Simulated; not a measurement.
**CuWO4 (P-1): which magnetic order lies lowest**

Aim: compare the state of CuWO4 (P-1) with parallel moments with one other state at the same geometry.

Program: an electronic-structure code. Level of theory: DFT PBE+U (U_eff = 4 eV on Cu 3d), scalar-relativistic, plane waves, PAW. These are calculated values, not measurements.

**1. Starting point**

The structure is triclinic, space group P-1 (No. 2). The conventional cell has a = 4.867 Å, b = 4.933 Å, c = 6.057 Å, α = 87.14°, β = 79.70°, γ = 85.79°. Cu (site symmetry 1) has 4 O at 1.96 to 2.00 Å as nearest neighbours. W (site symmetry 1) has 6 O at 1.78 to 2.24 Å as nearest neighbours. O (site symmetry 1) has 1 W at 1.78 Å and 1 Cu at 1.96 Å as nearest neighbours. O (site symmetry 1) is surrounded by 1 Cu at 1.98 Å and 2 W at 2.02 to 2.04 Å. O (site symmetry 1) has 1 W at 1.88 Å and 2 Cu at 1.99 to 2.00 Å as nearest neighbours. O (site symmetry 1) is surrounded by 2 W at 1.81 to 2.24 Å.

As a file:

```
Cu W O
1.0
     4.86518    0.07106    0.12948
     0.28911    4.92429    0.04494
     0.92103    0.19379    5.98362
Cu W O
2 2 8
Direct
  0.49098 0.75142 0.65282
  0.50902 0.24858 0.34718
  0.02440 0.74231 0.16731
  0.97560 0.25769 0.83269
  0.24485 0.56632 0.33996
  0.75515 0.43368 0.66004
  0.21005 0.56922 0.87750
  0.78995 0.43078 0.12250
  0.73447 0.90013 0.37827
  0.26553 0.09987 0.62173
  0.78806 0.95523 0.91780
  0.21194 0.04477 0.08220
```

This cell comes from an earlier session at PBE+U (U_eff = 4 eV on Cu 3d): 11.884 Å³/atom at -0.03 GPa, on a 4×4×4 mesh.

**2. Coarse mesh, to find the state of the open shells**

input.yaml

```yaml
crystal:
  lattice:
    - [4.8651824471, 0.0710603633, 0.1294751613]
    - [0.289109076, 4.9242904897, 0.0449355604]
    - [0.9210315745, 0.1937925552, 5.983623678]
  atoms:
    - { symbol: Cu, position: [0.4909827555, 0.7514196004, 0.6528238065], spin: 1.0 }
    - { symbol: Cu, position: [0.5090172445, 0.2485803996, 0.3471761935], spin: -1.0 }
    - { symbol: W, position: [0.0244006588, 0.7423101066, 0.1673117071] }
    - { symbol: W, position: [0.9755993412, 0.2576898934, 0.8326882929] }
    - { symbol: O, position: [0.2448516636, 0.5663214485, 0.3399638078] }
    - { symbol: O, position: [0.7551483364, 0.4336785515, 0.6600361922] }
    - { symbol: O, position: [0.2100463072, 0.5692225989, 0.8775023228] }
    - { symbol: O, position: [0.7899536928, 0.4307774011, 0.1224976772] }
    - { symbol: O, position: [0.734465036, 0.9001294819, 0.3782727141] }
    - { symbol: O, position: [0.265534964, 0.0998705181, 0.6217272859] }
    - { symbol: O, position: [0.788062028, 0.9552287911, 0.9178034602] }
    - { symbol: O, position: [0.211937972, 0.0447712089, 0.0821965398] }
basis:
  ecutwfc: 420
  ecutrho_ratio: 4
kpoints:
  mp_grid: { grid: [3, 3, 3] }
hamiltonian:
  xc: pbe
  hubbard: { sites: [{ species: Cu, l: d, u_eff: 4.0 }] }
scf:
  occupations: { method: gaussian, width: 0.05 }
output:
  forces: true
  stress: true
  eigenvalues: true
  populations: true
  hubbard: { sites: [{ species: Cu, l: d }] }
magnetization:
  spin_polarized: true
```

Launch:

```sh
$ dft run input.yaml --threads 8 --pin off --max-ram 22528MiB --backend cpu --events-out ev --progress --plain --runs-dir out
```

Standard output (excerpt; [...] marks lines left out):

```text
Warning: RAYON_NUM_THREADS=8 ignored (pool sized by the plan → 8); use --threads N
Cu: projections on atomic orbitals take those of the free atom [Ne] 3s2 3p6 3d10 4s1, of charge +0.00 (hamiltonian.pseudopotentials.projection_atoms); the dataset's partial waves leave at most 2.0e-6 of an orbital's norm unspanned inside its sphere
W: projections on atomic orbitals take those of the free atom [Kr 4d10 4f14] 5s2 5p6 5d4 6s2, of charge +0.00 (hamiltonian.pseudopotentials.projection_atoms); the dataset's partial waves leave at most 6.5e-5 of an orbital's norm unspanned inside its sphere
O: projections on atomic orbitals take those of the free atom [He] 2s2 2p4, of charge +0.00 (hamiltonian.pseudopotentials.projection_atoms); the dataset's partial waves leave at most 1.9e-8 of an orbital's norm unspanned inside its sphere
[...]
Pseudopotentials: kind: paw
Pseudopotential: Cu, paw, valence charge 19, recommended cutoff 420 eV (normal), Cu.paw
Pseudopotential: W, paw, valence charge 14, recommended cutoff 420 eV (normal), W.paw
Pseudopotential: O, paw, valence charge 6, recommended cutoff 420 eV (normal), O.paw
Functional definition: PBE
[...]
Crystal: 12 atoms, lattice volume = 142.611 Å³
Basis set: ecut = 420 eV, 2777 PW (Γ), exchange–correlation on 72×72×90 points (8 copies of the dense FFT grid, shifted against one another)
Bands: 70, of which v1, the nominal top of the filled ones, is band 57 counted from 1 (56 counted from 0)
[...]
  atom   8  O      0.02711758    -0.00959608     0.02205981
[...]
--- Stress (GPa, compression-positive) ---
       -0.168704       0.042737       0.089661
        0.042744       0.012700       0.046280
        0.089662       0.046277       0.115156
  P = ⅓ Tr σ = -0.0136 GPa (-0.136 kbar)
--- Band table (eV; the first three rows and the last of 28) ---
[...]
Occupation matrices written to <dir>
--- Löwdin populations: 12 sites ---
  site symbol       q [e]    m [muB]
     0     Cu     17.8043     0.6036
     1     Cu     17.8043    -0.6036
     2      W     12.1644    -0.0084
     3      W     12.1644     0.0084
     4      O      6.6302    -0.0596
     5      O      6.6302     0.0596
     6      O      6.7589     0.0641
     7      O      6.7589    -0.0641
     8      O      6.7505    -0.0075
     9      O      6.7505     0.0075
    10      O      6.6186    -0.0013
    11      O      6.6186     0.0013
  spilling = 0.004792 (of n_electrons = 114.000000)
--- Occupation matrices: 2 shells (run DFT+U table (all-electron-ortho-atomic); ε = 2.46e-3) ---
  Cu0 d_3D: site group C1 (1)
  Cu0 d_3D up     Tr n = 4.9584  λ = 0.984 0.987 0.995 0.996 0.997  [xy 0.55 A(1.00) | xz 0.46 A(1.00) | 3× x2-y2 0.31 A(1.00)]
  Cu0 d_3D dn     Tr n = 4.3449  λ = 0.372 0.985 0.995 0.996 0.997  [xy 0.48 A(1.00) | yz 0.39 A(1.00) | 3× x2-y2 0.30 A(1.00)]
  Cu1 d_3D: site group C1 (1)
  Cu1 d_3D up     Tr n = 4.3449  λ = 0.372 0.985 0.995 0.996 0.997  [xy 0.48 A(1.00) | yz 0.39 A(1.00) | 3× x2-y2 0.30 A(1.00)]
  Cu1 d_3D dn     Tr n = 4.9584  λ = 0.984 0.987 0.995 0.996 0.997  [xy 0.55 A(1.00) | xz 0.46 A(1.00) | 3× x2-y2 0.31 A(1.00)]
  Tr n, λ and their labels are of the run-group-symmetrised matrices; stabiliser: 2 of 4 elements of G0×{1,Θ} (closed), max defect 2.0e-6 at τ = 5.2e-4
```

Wall time 4.5 s (8 threads of Intel Xeon 6975P-C (Granite Rapids), shared host); peak memory 0.93 GiB.

In short: volume 11.884 Å³/atom, pressure -0.01 GPa, gap on the mesh 1.42 eV, moments in the atoms' spheres Cu 0.65, -0.65 μB.

**3. Antiferromagnetic, in the cell as typed**

Edit input.yaml of step 2 so:

```diff
@@ -22,3 +22,3 @@
 kpoints:
-  mp_grid: { grid: [3, 3, 3] }
+  mp_grid: { grid: [4, 4, 4] }
 hamiltonian:
@@ -28,2 +28,3 @@
   occupations: { method: gaussian, width: 0.05 }
+  lower_state_search: "off"
 output:
@@ -36 +37,7 @@
   spin_polarized: true
+checkpoint:
+  read: start.run
+  write: ck
+  compress: false
+  write_wavefunctions: false
+  write_every: 100000
```

start.run holds the state that an earlier run reached from these same starting moments.

Launch:

```sh
$ dft run input.yaml --threads 8 --pin off --max-ram 22528MiB --backend cpu --events-out ev --progress --plain --runs-dir out
```

Standard output:

```text
Warning: RAYON_NUM_THREADS=8 ignored (pool sized by the plan → 8); use --threads N
Cu: projections on atomic orbitals take those of the free atom [Ne] 3s2 3p6 3d10 4s1, of charge +0.00 (hamiltonian.pseudopotentials.projection_atoms); the dataset's partial waves leave at most 2.0e-6 of an orbital's norm unspanned inside its sphere
W: projections on atomic orbitals take those of the free atom [Kr 4d10 4f14] 5s2 5p6 5d4 6s2, of charge +0.00 (hamiltonian.pseudopotentials.projection_atoms); the dataset's partial waves leave at most 6.5e-5 of an orbital's norm unspanned inside its sphere
O: projections on atomic orbitals take those of the free atom [He] 2s2 2p4, of charge +0.00 (hamiltonian.pseudopotentials.projection_atoms); the dataset's partial waves leave at most 1.9e-8 of an orbital's norm unspanned inside its sphere
Engine: dft, x86_64-unknown-linux-gnu
Pseudopotentials: kind: paw
Pseudopotential: Cu, paw, valence charge 19, recommended cutoff 420 eV (normal), Cu.paw
Pseudopotential: W, paw, valence charge 14, recommended cutoff 420 eV (normal), W.paw
Pseudopotential: O, paw, valence charge 6, recommended cutoff 420 eV (normal), O.paw
Functional definition: PBE
  parameter kappa = 0.804
  parameter beta = 0.06672455060314922
  exchange = pbe_x(kappa = kappa, mu = beta*pi^2/3)
  correlation = pbe_c(beta = beta)
Crystal: 12 atoms, lattice volume = 142.611 Å³
Basis set: ecut = 420 eV, 2777 PW (Γ), exchange–correlation on 72×72×90 points (8 copies of the dense FFT grid, shifted against one another)
Bands: 70, of which v1, the nominal top of the filled ones, is band 57 counted from 1 (56 counted from 0)
Symmetry: 1 space group operations
Space group: P1 (ITA 1), of the structure as read, at distance tolerance 5.2e-5 Å
Magnetic group: BNS 2.6 (UNI 6), of the structure as read, at distance tolerance 5.2e-5 Å
k-points: 36 of 64 (time reversal used)
Non-local potential: Cu, projectors of the file, l = 0: 3, l = 1: 2, l = 2: 3, l = 3: 1
Non-local potential: W, projectors of the file, l = 0: 3, l = 1: 2, l = 2: 2, l = 3: 1
Non-local potential: O, projectors of the file, l = 0: 2, l = 1: 2, l = 2: 1
PAW form: soft (Blöchl's): semilocal exchange-correlation on the pseudo side does not see the compensation charge
PAW one-centre angular grid: Cu, 590 points (default); XC on 64 Gauss nodes
PAW one-centre angular grid: W, 590 points (default); XC on 64 Gauss nodes
PAW one-centre angular grid: O, 110 points (default); XC on 64 Gauss nodes
Initial density: read from a saved state, or passed on in memory by an earlier SCF of this step, an earlier step, the calling program or the single point that the run made first
Stability of the state it starts from, as read at its close in the collinear treatment: not read negative (Ritz values of 1 − χ₀K, real part plus size of imaginary part, from 0.72 to 0.98, by its mixing steps under no symmetry); its run was given moments
Starting moments: Σ|m| = 2 μB on 2 of 12 sites; this step starts from the density that it was given
Initial wavefunctions: pseudopotential atomic-orbital guess
Functional: x = pbe(κ = 0.804, μ = 0.2195149727645171), c = pbe(β = 0.06672455060314922)
iter 1 solved again at ethr=1.17e-7 eV; its pass at ethr=3.10e-3 eV (dr2=1.33e-4 eV) is discarded
SCF iter   1: F=—  HF=-38557.454051 eV  |F-HF|=—  |Δ(HF+E_count)|=         —  Δρ=2.54e-5 (↑2.52e-5 ↓2.54e-5)  dr2=8.82e-7  dr2_m=2.51e-7  M=0.000 μB ∫|m|=1.837 μB  β_m=0.30  ethr=1.17e-7  ⟨swp⟩=3.6  Hψ=32316  notcnv=0
preconditioner: auto → Resta (q_TF=auto, 2.628 Å⁻¹)  ε∞=7.1  [insulator: Δε(μ)=1.371 eV  Ē_g=11.361 eV  σ=0.050 eV  W_gap=1.00  n_scr=38 (ndim 8)  ℏωp=28.2 eV  f_vac=0.081  D(μ)=0.00/eV (n_scr^D=0)  ε∞_Penn≈7.1]
spin=Collinear: Resta preconditioning applied to the charge; magnetization (m = ρ↑ − ρ↓) channel mixes plain (no charge-response kernel on spin).
SCF iter   2: F=—  HF=-38557.454056 eV  |F-HF|=—  |Δ(HF+E_count)|=   4.84e-6  Δρ=1.80e-5 (↑1.80e-5 ↓1.80e-5)  dr2=3.64e-7  dr2_m=1.47e-7  M=0.000 μB ∫|m|=1.837 μB  β_m=0.65  ethr=7.73e-10  ⟨swp⟩=2.4  Hψ=7778  notcnv=0
SCF iter   3: F=—  HF=-38557.454056 eV  |F-HF|=—  |Δ(HF+E_count)|=   2.58e-7  Δρ=9.21e-6 (↑8.26e-6 ↓9.21e-6)  dr2=2.80e-7  dr2_m=2.09e-8  M=0.000 μB ∫|m|=1.837 μB  β_m=0.58  ethr=3.19e-10  ⟨swp⟩=2.0  Hψ=7992  notcnv=0
SCF iter   4: F=-38557.454056 eV  HF=-38557.454056 eV  |F-HF|=5.82e-9  |Δ(HF+E_count)|=   2.87e-8  Δρ=3.03e-6 (↑2.84e-6 ↓3.03e-6)  dr2=1.59e-8  dr2_m=2.23e-9  M=0.000 μB ∫|m|=1.837 μB  ethr=8.77e-11  ⟨swp⟩=3.1  Hψ=19463  notcnv=0
SCF 1 converged in 4 iterations: F = -38557.454056 eV  dr2 = 1.59e-8
SCF converged after 4 iterations
Magnetization: 0.0000 μB (57.0000 up, 57.0000 down)
Absolute magnetization: 1.8182 μB (∫|ρ↑−ρ↓|, with the PAW one-centre terms)
Spin contamination: 0.9619 ħ² per cell (⟨S²⟩ above its minimum at these occupations)
Per-site moments (μB) at R_I (Å): [(0.6516228019443673, 0.8072135517826158), (-0.651624418171349, 0.8072135517826157), (-0.004500037702019123, 0.7347378604412896), (0.004500005547398014, 0.7347378604412897), (-0.04470434947597496, 0.7347378604412896), (0.044704672751911916, 0.7347378604412897), (0.04917886271163983, 0.8170235570110995), (-0.04917835802300432, 0.8170235570111), (-0.00392182103935781, 0.7743391375089684), (0.003922361231210759, 0.7743391375089684), (-0.0018298724583658567, 0.7470945246314452), (0.0018300314815514022, 0.7470945246314452)]
Free energy (F): -38557.454056 eV
Harris-Foulkes:  -38557.454056 eV  (|F-HF|=5.82e-9)
Internal energy: -38557.454056 eV  (E = F + TS)
E sigma→0 (E₀):  -38557.454056 eV
Fermi energy:    8.734300 eV
--- Per-component energies (eV) ---
  E_band       = -1576.547427
  E_kinetic    = 2877.824383
  E_local      = -15642.531799  (includes V_loc(G=0)·N_el)
  E_nonlocal   = 1160.443245
  E_hartree    = 6468.434238
  E_xc         = -1292.792376
  E_vxc        = -1447.446864  (∫ρ·V_xc dr)
  E_hubbard    = 1.204465  (on-site DFT+U / exact-exchange correction)
  E_vhub       = -34.803949  (the Hubbard potential's part of the band-sum identity)
  E_paw        = -21708.722428  (= ΣΔE_a)
  E_vpaw       = -1426.913267  (= ΣTr[D̂ρ^β])
  E_aug_tail   = 0.020138  (compensation charges beyond the density's cutoff)
  E_ewald      = -10421.333923
  E_smearing   = -0.000000  (= −TS)
  E_closure    = -0.000000  (closes the sum)
  Σ components = -38557.454056   (vs F -38557.454056, Δ=0.00e0)
--- Forces (eV/Å), atoms counted from 1 ---
  atom   1  Cu     0.00800195    -0.08481398     0.05865663
  atom   2  Cu    -0.00800175     0.08481503    -0.05865437
  atom   3  W      0.03292148     0.02804351     0.02525936
  atom   4  W     -0.03292131    -0.02804489    -0.02525650
  atom   5  O     -0.00564348    -0.01443633     0.01092078
  atom   6  O      0.00564304     0.01443594    -0.01092226
  atom   7  O     -0.02750007     0.00995035    -0.02233799
  atom   8  O      0.02750108    -0.00995068     0.02233751
  atom   9  O     -0.02853350     0.01638983     0.00634084
  atom  10  O      0.02853376    -0.01638890    -0.00634210
  atom  11  O      0.00795688     0.01365260     0.00597221
  atom  12  O     -0.00795736    -0.01365250    -0.00597196
  max |Σ_I F_I| component: 2.17e-6 eV/Å
--- Stress (GPa, compression-positive) ---
       -0.174910       0.045877       0.090842
        0.045796       0.008893       0.046659
        0.090867       0.046592       0.125246
  P = ⅓ Tr σ = -0.0136 GPa (-0.136 kbar)
--- Band table (eV; the first three rows and the last of 72) ---
[... 4 lines left out ...]
Occupation matrices written to <dir>
--- Löwdin populations: 12 sites ---
  site symbol       q [e]    m [muB]
     0     Cu     17.8042     0.6037
     1     Cu     17.8042    -0.6037
     2      W     12.1643    -0.0083
     3      W     12.1643     0.0083
     4      O      6.6302    -0.0597
     5      O      6.6302     0.0597
     6      O      6.7589     0.0642
     7      O      6.7589    -0.0642
     8      O      6.7505    -0.0074
     9      O      6.7505     0.0074
    10      O      6.6186    -0.0013
    11      O      6.6186     0.0013
  spilling = 0.004792 (of n_electrons = 114.000000)
--- Occupation matrices: 2 shells (run DFT+U table (all-electron-ortho-atomic); ε = 8.91e-3) ---
  Cu0 d_3D: site group C1 (1)
  Cu0 d_3D up     Tr n = 4.9584  λ = 0.984 0.987 0.995 0.996 0.997  [5× z2 0.20 A(1.00)]
  Cu0 d_3D dn     Tr n = 4.3448  λ = 0.372 0.985 0.995 0.996 0.997  [xy 0.48 A(1.00) | yz 0.39 A(1.00) | 3× x2-y2 0.30 A(1.00)]
  Cu1 d_3D: site group C1 (1)
  Cu1 d_3D up     Tr n = 4.3448  λ = 0.372 0.985 0.995 0.996 0.997  [xy 0.48 A(1.00) | yz 0.39 A(1.00) | 3× x2-y2 0.30 A(1.00)]
  Cu1 d_3D dn     Tr n = 4.9584  λ = 0.984 0.987 0.995 0.996 0.997  [5× z2 0.20 A(1.00)]
  Tr n, λ and their labels are of the run-group-symmetrised matrices; stabiliser: 2 of 4 elements of G0×{1,Θ} (closed), max defect 2.0e-6 at τ = 1.9e-3
```

Run time: 4.6 s. Hardware: 8 threads of Intel Xeon 6975P-C (Granite Rapids), shared host; peak memory 1.2 GiB.

Read off: volume 11.884 Å³/atom, pressure -0.01 GPa, mesh gap 1.37 eV, moments in the atoms' spheres Cu 0.65, -0.65 μB.

In this order, neighbours among magnetic atoms: 0 of 2 parallel, 4 of 6 parallel (shell by shell, nearest first).

**4. Comparison**

```
                                  order  above the lowest (meV/atom)  largest moment (μB)  pressure (GPa)  gap on the mesh (eV)  order kept
                          ferromagnetic                          2.4                 0.67             0.0                  0.95         yes
antiferromagnetic, in the cell as typed                          0.0                 0.65             0.0                  1.37         yes
```

The first row is the run of the earlier session that started with parallel moments (-3213.1187 eV/atom).

The work goes on in this order: antiferromagnetic, in the cell as typed, the lowest.

[end of part 1 of 2]
